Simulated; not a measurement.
# CH4BF3Si: a spread of methods and bases, part 2 of 2

Gaussian basis; the settings change from run to run. Earlier steps stand in the parts before.

## 9. B97/ANO-RCC-VTZP

Options: atoms shaken by 0.03 Å, high accuracy.

The input, in.yaml:

```yaml
crystal:
  periodic: [false, false, false]
  atoms:
    - {symbol: C, position_ang: [0.314255, -1.443677, 0.648629]}
    - {symbol: B, position_ang: [0.684488, -0.063859, 0.125220]}
    - {symbol: Si, position_ang: [-0.508171, 1.263704, -0.706682]}
    - {symbol: F, position_ang: [-2.034283, 0.765805, -0.832028]}
    - {symbol: F, position_ang: [-0.044896, 1.748503, -2.164942]}
    - {symbol: F, position_ang: [-0.600520, 2.580832, 0.206525]}
    - {symbol: H, position_ang: [-0.651842, -1.809380, 0.177575]}
    - {symbol: H, position_ang: [1.043757, -2.200795, 0.690283]}
    - {symbol: H, position_ang: [-0.023762, -1.216577, 1.669558]}
    - {symbol: H, position_ang: [1.864020, 0.299431, 0.270119]}
basis:
  gaussian: {orbitals: ANO-RCC-VTZP}
hamiltonian: {xc: {name: B97}}
accuracy: high
output: {forces: true}
```

The run is started by

```sh
$ dft run in.yaml --threads 2 --pin off --events-out ev --progress --plain --max-ram 32768MiB --backend cpu
```

The log of the run:

```text
Functional definition: B97
  name "B97"
  cite "Becke, J. Chem. Phys. 107, 8554 (1997) doi:10.1063/1.475007"
  parameter cx = 0.1943
  parameter cx0 = 0.8094
  parameter cx1 = 0.5073
  parameter cx2 = 0.7481
  parameter css0 = 0.1737
  parameter css1 = 2.3487
  parameter css2 = -2.4868
  parameter cos0 = 0.9454
  parameter cos1 = 0.7471
  parameter cos2 = -4.5961
  exchange = spin_sum(e_x_unif_s*poly(b97_u_x, cx0, cx1, cx2)) + cx*exact_x
  correlation = spin_sum(e_c_pw_same_spin*poly(b97_u_same, css0, css1, css2))
      + integral(e_c_pw_opposite_spin*poly(b97_u_opposite, cos0, cos1, cos2))
4612 factors; integrals over basis functions are off by at most 3.4e-9 eV
mean field evaluation 1: about -17827.6678 eV, gradient 7.2e1 eV
mean field evaluation 2: about -17819.9277 eV, gradient 1.0e2 eV
mean field evaluation 4: about -17836.5491 eV, gradient 3.5e0 eV
mean field evaluation 8: about -17836.7267 eV, gradient 2.4e-1 eV
mean field evaluation 16: about -17836.7269 eV, gradient 5.2e-5 eV
mean field -17836.72688664 eV, -655.4876229161 hartree, gradient 2.3e-8 eV, S^2 0.000000; 0 other end points of the search recorded, 0 dependent functions left out
the calculation of the forces begins
reference -17836.72689070 eV, -655.4876230656 hartree; 28, 28 occupied and 212, 212 virtual orbitals, 4612 factors
Total energy: -17836.72689070 eV, -655.4876230656 hartree
Relativity: scalar
Atom 0 at     0.314255    -1.443677     0.648629 Å, force    -2.872891     0.261695    -0.764637 eV/Å
Atom 1 at     0.684488    -0.063859     0.125220 Å, force     2.117375     0.268700     0.102180 eV/Å
Atom 2 at    -0.508171     1.263704    -0.706682 Å, force    -0.924340     0.704774    -0.141241 eV/Å
Atom 3 at    -2.034283     0.765805    -0.832028 Å, force     0.306132     0.029043    -0.136175 eV/Å
Atom 4 at    -0.044896     1.748503    -2.164942 Å, force    -0.053877    -0.205956     0.268325 eV/Å
Atom 5 at    -0.600520     2.580832     0.206525 Å, force     0.121593    -0.108248    -0.102821 eV/Å
Atom 6 at    -0.651842    -1.809380     0.177575 Å, force     1.074464     0.029711     0.439244 eV/Å
Atom 7 at     1.043757    -2.200795     0.690283 Å, force     0.997759    -0.856336     0.100076 eV/Å
Atom 8 at    -0.023762    -1.216577     1.669558 Å, force     0.098501     0.000258     0.387781 eV/Å
Atom 9 at     1.864020     0.299431     0.270119 Å, force    -0.864716    -0.123643    -0.152733 eV/Å
Dipole moment:     0.263922    -0.526450     0.273059 e Å
```

Run time: 7.9 min. Hardware: 2 threads, shared host; peak memory 2.4 GiB.

Largest force 2.984 eV/Å, dipole 3.12 D.

## 10. PBEsol/def2-TZVP

Options: atoms shaken by 0.03 Å, a point charge of 1.00 e beside it, high accuracy.

The input, in.yaml:

```yaml
crystal:
  periodic: [false, false, false]
  atoms:
    - {symbol: C, position_ang: [0.234940, -1.394060, 0.560433]}
    - {symbol: B, position_ang: [0.745073, -0.044508, 0.155870]}
    - {symbol: Si, position_ang: [-0.569543, 1.291430, -0.675076]}
    - {symbol: F, position_ang: [-2.024858, 0.756383, -0.865757]}
    - {symbol: F, position_ang: [-0.042361, 1.740483, -2.142035]}
    - {symbol: F, position_ang: [-0.656931, 2.609563, 0.217421]}
    - {symbol: H, position_ang: [-0.622255, -1.855140, 0.197783]}
    - {symbol: H, position_ang: [1.027275, -2.191516, 0.635568]}
    - {symbol: H, position_ang: [-0.000096, -1.208345, 1.607582]}
    - {symbol: H, position_ang: [1.891408, 0.358377, 0.295972]}
basis:
  gaussian: {orbitals: def2-TZVP, point_charges: [{charge: 1.00, position_ang: [4.730, 0.985, 0.005]}]}
hamiltonian: {xc: {name: PBEsol}}
accuracy: high
output: {forces: true}
```

Launched as before.

The log of the run:

```text
Functional definition: PBEsol
  name "PBEsol"
  cite "Perdew et al., Phys. Rev. Lett. 100, 136406 (2008) doi:10.1103/PhysRevLett.100.136406"
  cite "Perdew, Burke & Ernzerhof, Phys. Rev. Lett. 77, 3865 (1996) doi:10.1103/PhysRevLett.77.3865"
  parent pbesol
  exchange = pbesol_x
  correlation = pbesol_c
3771 factors; integrals over basis functions are off by at most 3.4e-8 eV
mean field evaluation 1: about -17743.6860 eV, gradient 7.8e1 eV
mean field evaluation 2: about -17726.1340 eV, gradient 1.2e2 eV
mean field evaluation 4: about -17754.9821 eV, gradient 8.8e0 eV
mean field evaluation 8: about -17755.1316 eV, gradient 7.3e-1 eV
mean field evaluation 16: about -17755.1325 eV, gradient 1.2e-4 eV
mean field -17755.13245637 eV, -652.4890829104 hartree, gradient 3.0e-8 eV, S^2 0.000000; 0 other end points of the search recorded, 0 dependent functions left out
the calculation of the forces begins
reference -17755.13246076 eV, -652.4890830720 hartree; 28, 28 occupied and 188, 188 virtual orbitals, 3771 factors
Total energy: -17755.13246076 eV, -652.4890830720 hartree
Atom 0 at     0.234940    -1.394060     0.560433 Å, force     3.011938    -0.983676     0.618927 eV/Å
Atom 1 at     0.745073    -0.044508     0.155870 Å, force    -0.807789     1.127964    -0.946432 eV/Å
Atom 2 at    -0.569543     1.291430    -0.675076 Å, force     1.271221     0.567741    -0.434965 eV/Å
Atom 3 at    -2.024858     0.756383    -0.865757 Å, force    -0.754924    -0.413576    -0.044150 eV/Å
Atom 4 at    -0.042361     1.740483    -2.142035 Å, force    -0.137213    -0.243107     0.712412 eV/Å
Atom 5 at    -0.656931     2.609563     0.217421 Å, force     0.040880    -0.000961    -0.001806 eV/Å
Atom 6 at    -0.622255    -1.855140     0.197783 Å, force    -2.040876    -0.520682    -1.167133 eV/Å
Atom 7 at     1.027275    -2.191516     0.635568 Å, force    -0.368508     0.411614     0.030048 eV/Å
Atom 8 at    -0.000096    -1.208345     1.607582 Å, force    -0.182102     0.265571     1.096411 eV/Å
Atom 9 at     1.891408     0.358377     0.295972 Å, force     0.134897    -0.207540     0.134983 eV/Å
Dipole moment:    -0.176695    -0.605970     0.320190 e Å
```

Run time: 29 s. Hardware: 2 threads, shared host; peak memory 1.1 GiB.

Largest force 3.228 eV/Å, dipole 3.40 D.

## 11. All runs side by side

```csv
level,charge,multiplicity,geometry,functions,energy (eV),time
revPBE0/cc-pVTZ,0,1,scaled,240,-17806.871,9.6 s
PBE-QIDH/def2-mTZVP,0,1,relaxed,129,-17796.433,5.5 s
r2SCAN/6-31++G**,0,3,shaken,142,-17793.987,11 s
B3LYP/def2-mTZVPP,0,1,relaxed,157,-17816.832,4 s
wB97X/6-31G,0,1,shaken,66,-17826.079,1.9 s
PBE0-DH/def2-TZVPD,0,1,relaxed,273,-17802.659,28 s
BLYP/def2-TZVPP,-1,2,relaxed,253,-17815.343,35 s
B97/ANO-RCC-VTZP,0,1,shaken,240,-17836.727,7.9 min
PBEsol/def2-TZVP,0,1,"shaken, point charge",216,-17755.132,29 s
```

## 12. Outcome

The summary covers parts 1 to 2.

```
                                         quantity                      value
                                             runs                          9
                                         quickest         wB97X/6-31G, 1.9 s
                                          slowest  B97/ANO-RCC-VTZP, 7.9 min
spread of total energies, same state and geometry                    20.4 eV
```

**Reading.** Run time spans a factor of 255, from wB97X/6-31G to B97/ANO-RCC-VTZP. The jobs differ in tasks and options as well as level. The totals spread over 20 eV; they can't be compared across methods or bases. At the PBE0-D4/def2-TZVP geometry and in the same state, runs without warnings or point charges leave forces up to 0.28 eV/Å (PBE0-DH/def2-TZVPD), against 7.8 eV/Å where the atoms were moved.
